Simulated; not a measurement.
**CH6BGa: a spread of methods and bases**

How do the results and run time of CH6BGa respond when the settings are drawn wide?

The runs use an electronic-structure code, Gaussian basis; the settings change from run to run.

## 1. The geometry

The structure was relaxed beforehand with PBE0-D4 in a triple-zeta def2 set.

SMILES `[BH2][GaH][CH3]`, 9 atoms, charge 0, spin multiplicity 1.

Atoms are counted from 1 here; the program's logs count them from 0.

Bond lengths: B1–Ga2 2.069 Å, B1–H4 1.199 Å, B1–H5 1.199 Å, Ga2–C3 1.976 Å, Ga2–H6 1.583 Å, C3–H7 1.090 Å, C3–H8 1.094 Å, C3–H9 1.093 Å. Angles: Ga2–B1–H4 122.3°, Ga2–B1–H5 122.4°, H4–B1–H5 115.3°, B1–Ga2–C3 125.0°, B1–Ga2–H6 120.0°, C3–Ga2–H6 115.1°, Ga2–C3–H7 113.6°, Ga2–C3–H8 109.1°, Ga2–C3–H9 109.6°, H7–C3–H8 108.6°, H7–C3–H9 108.9°, H8–C3–H9 106.8°.

## 2. B2GP-PLYP/def2-mTZVPP

Options: atoms shaken by 0.03 Å, density fitting with cc-pVTZ-jkfit, high accuracy.

Input file in.yaml:

```yaml
crystal:
  periodic: [false, false, false]
  atoms:
    - {symbol: B, position_ang: [-1.134739, 0.809492, -1.486040]}
    - {symbol: Ga, position_ang: [0.151952, 0.654841, 0.172251]}
    - {symbol: C, position_ang: [0.716522, -1.096185, 0.900344]}
    - {symbol: H, position_ang: [-2.340259, 0.994064, -1.349618]}
    - {symbol: H, position_ang: [-0.684872, 0.949346, -2.551042]}
    - {symbol: H, position_ang: [0.762034, 1.910665, 0.900960]}
    - {symbol: H, position_ang: [0.277151, -1.910900, 0.490573]}
    - {symbol: H, position_ang: [1.815316, -1.236727, 0.790649]}
    - {symbol: H, position_ang: [0.501719, -1.134947, 1.987415]}
basis:
  gaussian: {orbitals: def2-mTZVPP, fitting: {mean_field: cc-pVTZ-jkfit}}
hamiltonian: {xc: {name: B2GP-PLYP}}
accuracy: high
output: {forces: true}
```

Started as:

```bash
> dft run in.yaml --threads 2 --pin off --events-out ev --progress --plain --max-ram 20480MiB --backend cpu
```

Standard output, cut to the lines that bear on the results:

```text
Functional definition: B2GP-PLYP
  name "B2GP-PLYP"
  cite "Karton, Tarnopolsky, Lamère, Schatz & Martin, J. Phys. Chem. A 112, 12868 (2008) doi:10.1021/jp801805p"
  cite "Becke, Phys. Rev. A 38, 3098 (1988) doi:10.1103/PhysRevA.38.3098"
  cite "Lee, Yang & Parr, Phys. Rev. B 37, 785 (1988) doi:10.1103/PhysRevB.37.785"
[...]
545 factors; integrals over basis functions are off by at most 2.5e-1 eV
[...]
mean field -54166.19147255 eV, -1990.5708214528 hartree, gradient 5.4e-8 eV, S^2 0.000000; 0 other end points of the search recorded, 0 dependent functions left out
11 core orbitals not correlated: weight in the atoms' cores, before any rotation towards them, 1.000 or more for the frozen orbitals, at most 0.000 for the correlated occupied ones
reference -54166.19149392 eV, -1990.5708222382 hartree; 13, 13 occupied and 80, 80 virtual orbitals, 545 factors
second order -13.75531099 eV of doubles, -0.00000000 eV of singles
[...]
Total energy: -54171.14340588 eV, -1990.7528016461 hartree
Atom 0 at    -1.134739     0.809492    -1.486040 Å, force    -0.713687     0.811624     1.060356 eV/Å
Atom 1 at     0.151952     0.654841     0.172251 Å, force    -0.116873    -0.206670    -0.196006 eV/Å
Atom 2 at     0.716522    -1.096185     0.900344 Å, force     1.979054     2.022871     1.967162 eV/Å
Atom 3 at    -2.340259     0.994064    -1.349618 Å, force     0.787082    -0.374217    -0.207398 eV/Å
Atom 4 at    -0.684872     0.949346    -2.551042 Å, force     0.087325    -0.175604    -0.684080 eV/Å
Atom 5 at     0.762034     1.910665     0.900960 Å, force    -0.083516    -0.023270    -0.088019 eV/Å
Atom 6 at     0.277151    -1.910900     0.490573 Å, force    -1.510644    -2.443416    -1.480052 eV/Å
Atom 7 at     1.815316    -1.236727     0.790649 Å, force    -0.646455     0.249695     0.133980 eV/Å
Atom 8 at     0.501719    -1.134947     1.987415 Å, force     0.217714     0.138988    -0.505943 eV/Å
Dipole moment:    -0.022856    -0.094895    -0.037421 e Å
```

Run time: 7.5 s. Hardware: 2 threads of AMD EPYC 7R13, shared host.

Largest force 3.447 eV/Å, dipole 0.50 D.

## 3. wB97X/cc-pVTZ

Set apart from the defaults: coordinates scaled by 0.92, finite nuclei.

Input file in.yaml:

```yaml
crystal:
  periodic: [false, false, false]
  atoms:
    - {symbol: B, position_ang: [-1.034044, 0.798905, -1.325002]}
    - {symbol: Ga, position_ang: [0.130454, 0.594531, 0.166970]}
    - {symbol: C, position_ang: [0.665151, -0.999024, 0.860454]}
    - {symbol: H, position_ang: [-2.129390, 0.871742, -1.213268]}
    - {symbol: H, position_ang: [-0.660795, 0.859409, -2.361658]}
    - {symbol: H, position_ang: [0.666714, 1.770609, 0.838596]}
    - {symbol: H, position_ang: [0.245167, -1.792472, 0.413781]}
    - {symbol: H, position_ang: [1.665286, -1.075694, 0.777145]}
    - {symbol: H, position_ang: [0.451456, -1.028005, 1.842982]}
basis:
  gaussian: {orbitals: cc-pVTZ, nuclear_model: gaussian}
hamiltonian: {xc: {name: wB97X}}
output: {forces: true}
```

Launched as before.

Standard output, cut to the lines that bear on the results:

```text
Functional definition: wB97X
  name "wB97X"
  cite "Chai & Head-Gordon, J. Chem. Phys. 128, 084106 (2008) doi:10.1063/1.2834918"
  cite "Becke, J. Chem. Phys. 107, 8554 (1997) doi:10.1063/1.475007"
[...]
  # The coefficients of nought are those of the uniform gas.
[...]
      + exact_x_lr(omega)
[...]
      + integral(e_c_pw_opposite_spin*poly(b97_u_opposite, 1, cos1, cos2, cos3, cos4))
1121 factors; their error is unknown
285 factors; integrals over basis functions are off by at most 6.3e-6 eV
[...]
mean field -54188.73509338 eV, -1991.3992842378 hartree, gradient 5.4e-5 eV, S^2 0.000000; 0 other end points of the search recorded, 0 dependent functions left out
[...]
reference -54188.73505646 eV, -1991.3992828811 hartree; 24, 24 occupied and 163, 163 virtual orbitals, 1121 factors
Total energy: -54188.73505646 eV, -1991.3992828811 hartree
Atom 0 at    -1.034044     0.798905    -1.325002 Å, force     0.221271     0.009714     0.280658 eV/Å
Atom 1 at     0.130454     0.594531     0.166970 Å, force    -0.139825     0.862732    -0.175265 eV/Å
Atom 2 at     0.665151    -0.999024     0.860454 Å, force    -0.394862     0.489880    -0.422776 eV/Å
Atom 3 at    -2.129390     0.871742    -1.213268 Å, force    -2.789920     0.184705     0.210411 eV/Å
Atom 4 at    -0.660795     0.859409    -2.361658 Å, force     0.878066     0.153060    -2.657289 eV/Å
Atom 5 at     0.666714     1.770609     0.838596 Å, force     0.809755     1.792889     1.011766 eV/Å
Atom 6 at     0.245167    -1.792472     0.413781 Å, force    -1.518458    -3.006033    -1.614321 eV/Å
Atom 7 at     1.665286    -1.075694     0.777145 Å, force     3.664524    -0.327161    -0.251419 eV/Å
Atom 8 at     0.451456    -1.028005     1.842982 Å, force    -0.730551    -0.159785     3.618237 eV/Å
Dipole moment:    -0.002834    -0.149497    -0.003523 e Å
```

It took 7.5 s on 2 threads of AMD EPYC 7R13, shared host; peak memory 0.55 GiB.

Largest force 3.735 eV/Å, dipole 0.72 D.

## 4. wPBEh/cc-pVTZ

Input file in.yaml:

```yaml
crystal:
  periodic: [false, false, false]
  atoms:
    - {symbol: B, position_ang: [-1.123961, 0.868375, -1.440220]}
    - {symbol: Ga, position_ang: [0.141798, 0.646229, 0.181489]}
    - {symbol: C, position_ang: [0.722990, -1.085896, 0.935277]}
    - {symbol: H, position_ang: [-2.314554, 0.947545, -1.318770]}
    - {symbol: H, position_ang: [-0.718255, 0.934140, -2.567020]}
    - {symbol: H, position_ang: [0.724689, 1.924575, 0.911517]}
    - {symbol: H, position_ang: [0.266486, -1.948339, 0.449762]}
    - {symbol: H, position_ang: [1.810094, -1.169232, 0.844723]}
    - {symbol: H, position_ang: [0.490714, -1.117397, 2.003241]}
basis:
  gaussian: {orbitals: cc-pVTZ}
hamiltonian: {xc: {name: wPBEh}}
output: {forces: true}
```

The command is unchanged.

Standard output, cut to the lines that bear on the results:

```text
Functional definition: wPBEh
  name "wPBEh"
  cite "Heyd, Scuseria & Ernzerhof, J. Chem. Phys. 118, 8207 (2003) doi:10.1063/1.1564060"
  cite "Krukau, Vydrov, Izmaylov & Scuseria, J. Chem. Phys. 125, 224106 (2006) doi:10.1063/1.2404663"
  cite "Heyd & Scuseria, J. Chem. Phys. 120, 7274 (2004) doi:10.1063/1.1668634"
  cite "Ernzerhof & Perdew, J. Chem. Phys. 109, 3313 (1998) doi:10.1063/1.476928"
  cite "Perdew, Burke & Ernzerhof, Phys. Rev. Lett. 77, 3865 (1996) doi:10.1103/PhysRevLett.77.3865"
  parent pbe
[...]
1145 factors; their error is unknown
107 factors; integrals over basis functions are off by at most 5.3e-7 eV
[...]
mean field -54180.03864874 eV, -1991.0796957920 hartree, gradient 1.4e-5 eV, S^2 0.000000; 0 other end points of the search recorded, 0 dependent functions left out
[...]
reference -54180.03869428 eV, -1991.0796974656 hartree; 24, 24 occupied and 163, 163 virtual orbitals, 1145 factors
Total energy: -54180.03869428 eV, -1991.0796974656 hartree
Atom 0 at    -1.123961     0.868375    -1.440220 Å, force    -0.028783     0.012818    -0.037359 eV/Å
Atom 1 at     0.141798     0.646229     0.181489 Å, force     0.004165     0.030505     0.005894 eV/Å
Atom 2 at     0.722990    -1.085896     0.935277 Å, force     0.019557    -0.046483     0.024552 eV/Å
Atom 3 at    -2.314554     0.947545    -1.318770 Å, force     0.032053    -0.002521    -0.002019 eV/Å
Atom 4 at    -0.718255     0.934140    -2.567020 Å, force    -0.009864    -0.002696     0.031465 eV/Å
Atom 5 at     0.724689     1.924575     0.911517 Å, force    -0.008266    -0.019971    -0.011351 eV/Å
Atom 6 at     0.266486    -1.948339     0.449762 Å, force     0.015557     0.026246     0.016037 eV/Å
Atom 7 at     1.810094    -1.169232     0.844723 Å, force    -0.030673     0.002000     0.003250 eV/Å
Atom 8 at     0.490714    -1.117397     2.003241 Å, force     0.006252     0.000103    -0.030470 eV/Å
Dipole moment:    -0.010063    -0.129019    -0.012493 e Å
```

It took 3.5 s on 2 threads of AMD EPYC 7R13, shared host; peak memory 0.46 GiB.

Largest force 0.056 eV/Å, dipole 0.62 D.

## 5. B97/x2c-TZVPPall

This run has atoms shaken by 0.03 Å, the search for lower states set to full.

Input file in.yaml:

```yaml
crystal:
  periodic: [false, false, false]
  atoms:
    - {symbol: B, position_ang: [-1.145669, 0.927475, -1.446725]}
    - {symbol: Ga, position_ang: [0.122578, 0.650106, 0.165257]}
    - {symbol: C, position_ang: [0.744207, -1.099019, 0.940638]}
    - {symbol: H, position_ang: [-2.293903, 0.923542, -1.330529]}
    - {symbol: H, position_ang: [-0.695488, 0.940838, -2.573096]}
    - {symbol: H, position_ang: [0.670124, 1.921795, 0.885009]}
    - {symbol: H, position_ang: [0.255385, -1.941043, 0.455939]}
    - {symbol: H, position_ang: [1.774849, -1.200091, 0.837422]}
    - {symbol: H, position_ang: [0.538698, -1.179149, 1.994348]}
basis:
  gaussian: {orbitals: x2c-TZVPPall}
hamiltonian: {xc: {name: B97}}
scf: {lower_state_search: full}
```

Same command.

Standard output, cut to the lines that bear on the results:

```text
Functional definition: B97
  name "B97"
  cite "Becke, J. Chem. Phys. 107, 8554 (1997) doi:10.1063/1.475007"
[...]
      + integral(e_c_pw_opposite_spin*poly(b97_u_opposite, cos0, cos1, cos2))
1104 factors; their error is unknown
[...]
mean field -54703.18430197 eV, -2010.3049439472 hartree, gradient 3.2e-5 eV, S^2 0.000000; 0 other end points of the search recorded, 0 dependent functions left out
reference -54703.18433170 eV, -2010.3049450400 hartree; 24, 24 occupied and 170, 170 virtual orbitals, 1104 factors
Total energy: -54703.18433170 eV, -2010.3049450400 hartree
Relativity: scalar
```

Run time: 4.5 s. Hardware: 2 threads of AMD EPYC 7R13, shared host.

## 6. BHLYP/def2-mTZVPP

Set apart from the defaults: atoms shaken by 0.08 Å, D3(BJ) with three-body dispersion.

Input file in.yaml:

```yaml
crystal:
  periodic: [false, false, false]
  atoms:
    - {symbol: B, position_ang: [-1.004507, 1.042790, -1.406896]}
    - {symbol: Ga, position_ang: [-0.024147, 0.694067, 0.151291]}
    - {symbol: C, position_ang: [0.669615, -1.026586, 0.973230]}
    - {symbol: H, position_ang: [-2.322055, 0.800836, -1.202522]}
    - {symbol: H, position_ang: [-0.718538, 0.978411, -2.547964]}
    - {symbol: H, position_ang: [0.605474, 1.973576, 0.898356]}
    - {symbol: H, position_ang: [0.257936, -1.935035, 0.452658]}
    - {symbol: H, position_ang: [1.887971, -1.126366, 0.904002]}
    - {symbol: H, position_ang: [0.405352, -1.213734, 1.851734]}
basis:
  gaussian: {orbitals: def2-mTZVPP}
hamiltonian: {xc: {name: BHLYP}, dispersion: d3bjatm}
output: {forces: true}
```

Same command.

Standard output, cut to the lines that bear on the results:

```text
Functional definition: BHLYP
  name "BHLYP"
  cite "Becke, J. Chem. Phys. 98, 1372 (1993) doi:10.1063/1.464304"
  cite "Becke, Phys. Rev. A 38, 3098 (1988) doi:10.1103/PhysRevA.38.3098"
  cite "Lee, Yang & Parr, Phys. Rev. B 37, 785 (1988) doi:10.1103/PhysRevB.37.785"
[...]
973 factors; integrals over basis functions are off by at most 1.4e-3 eV
[...]
mean field -54184.75178007 eV, -1991.2529001736 hartree, gradient 5.9e-5 eV, S^2 0.000000; 0 other end points of the search recorded, 0 dependent functions left out
[...]
reference -54184.75196782 eV, -1991.2529070732 hartree; 24, 24 occupied and 80, 80 virtual orbitals, 973 factors
Total energy: -54184.94903572 eV, -1991.2601491849 hartree
Atom 0 at    -1.004507     1.042790    -1.406896 Å, force    -4.466533    -1.640298    -2.129428 eV/Å
Atom 1 at    -0.024147     0.694067     0.151291 Å, force     3.080310    -0.121141     3.172733 eV/Å
Atom 2 at     0.669615    -1.026586     0.973230 Å, force     3.947787    -0.267464    -8.497244 eV/Å
Atom 3 at    -2.322055     0.800836    -1.202522 Å, force     2.244691     0.964768    -0.495935 eV/Å
Atom 4 at    -0.718538     0.978411    -2.547964 Å, force     0.087882     0.569727    -0.114445 eV/Å
Atom 5 at     0.605474     1.973576     0.898356 Å, force    -0.287504    -0.242460     0.066834 eV/Å
Atom 6 at     0.257936    -1.935035     0.452658 Å, force     0.636575     1.023161    -0.013587 eV/Å
Atom 7 at     1.887971    -1.126366     0.904002 Å, force    -3.268564     0.517507     0.132745 eV/Å
Atom 8 at     0.405352    -1.213734     1.851734 Å, force    -1.974645    -0.803801     7.878328 eV/Å
Dipole moment:    -0.095457    -0.097367    -0.064853 e Å
```

Run time: 1.7 s. Hardware: 2 threads of AMD EPYC 7R13, shared host.

Largest force 9.373 eV/Å, dipole 0.73 D.

[end of part 1 of 2]
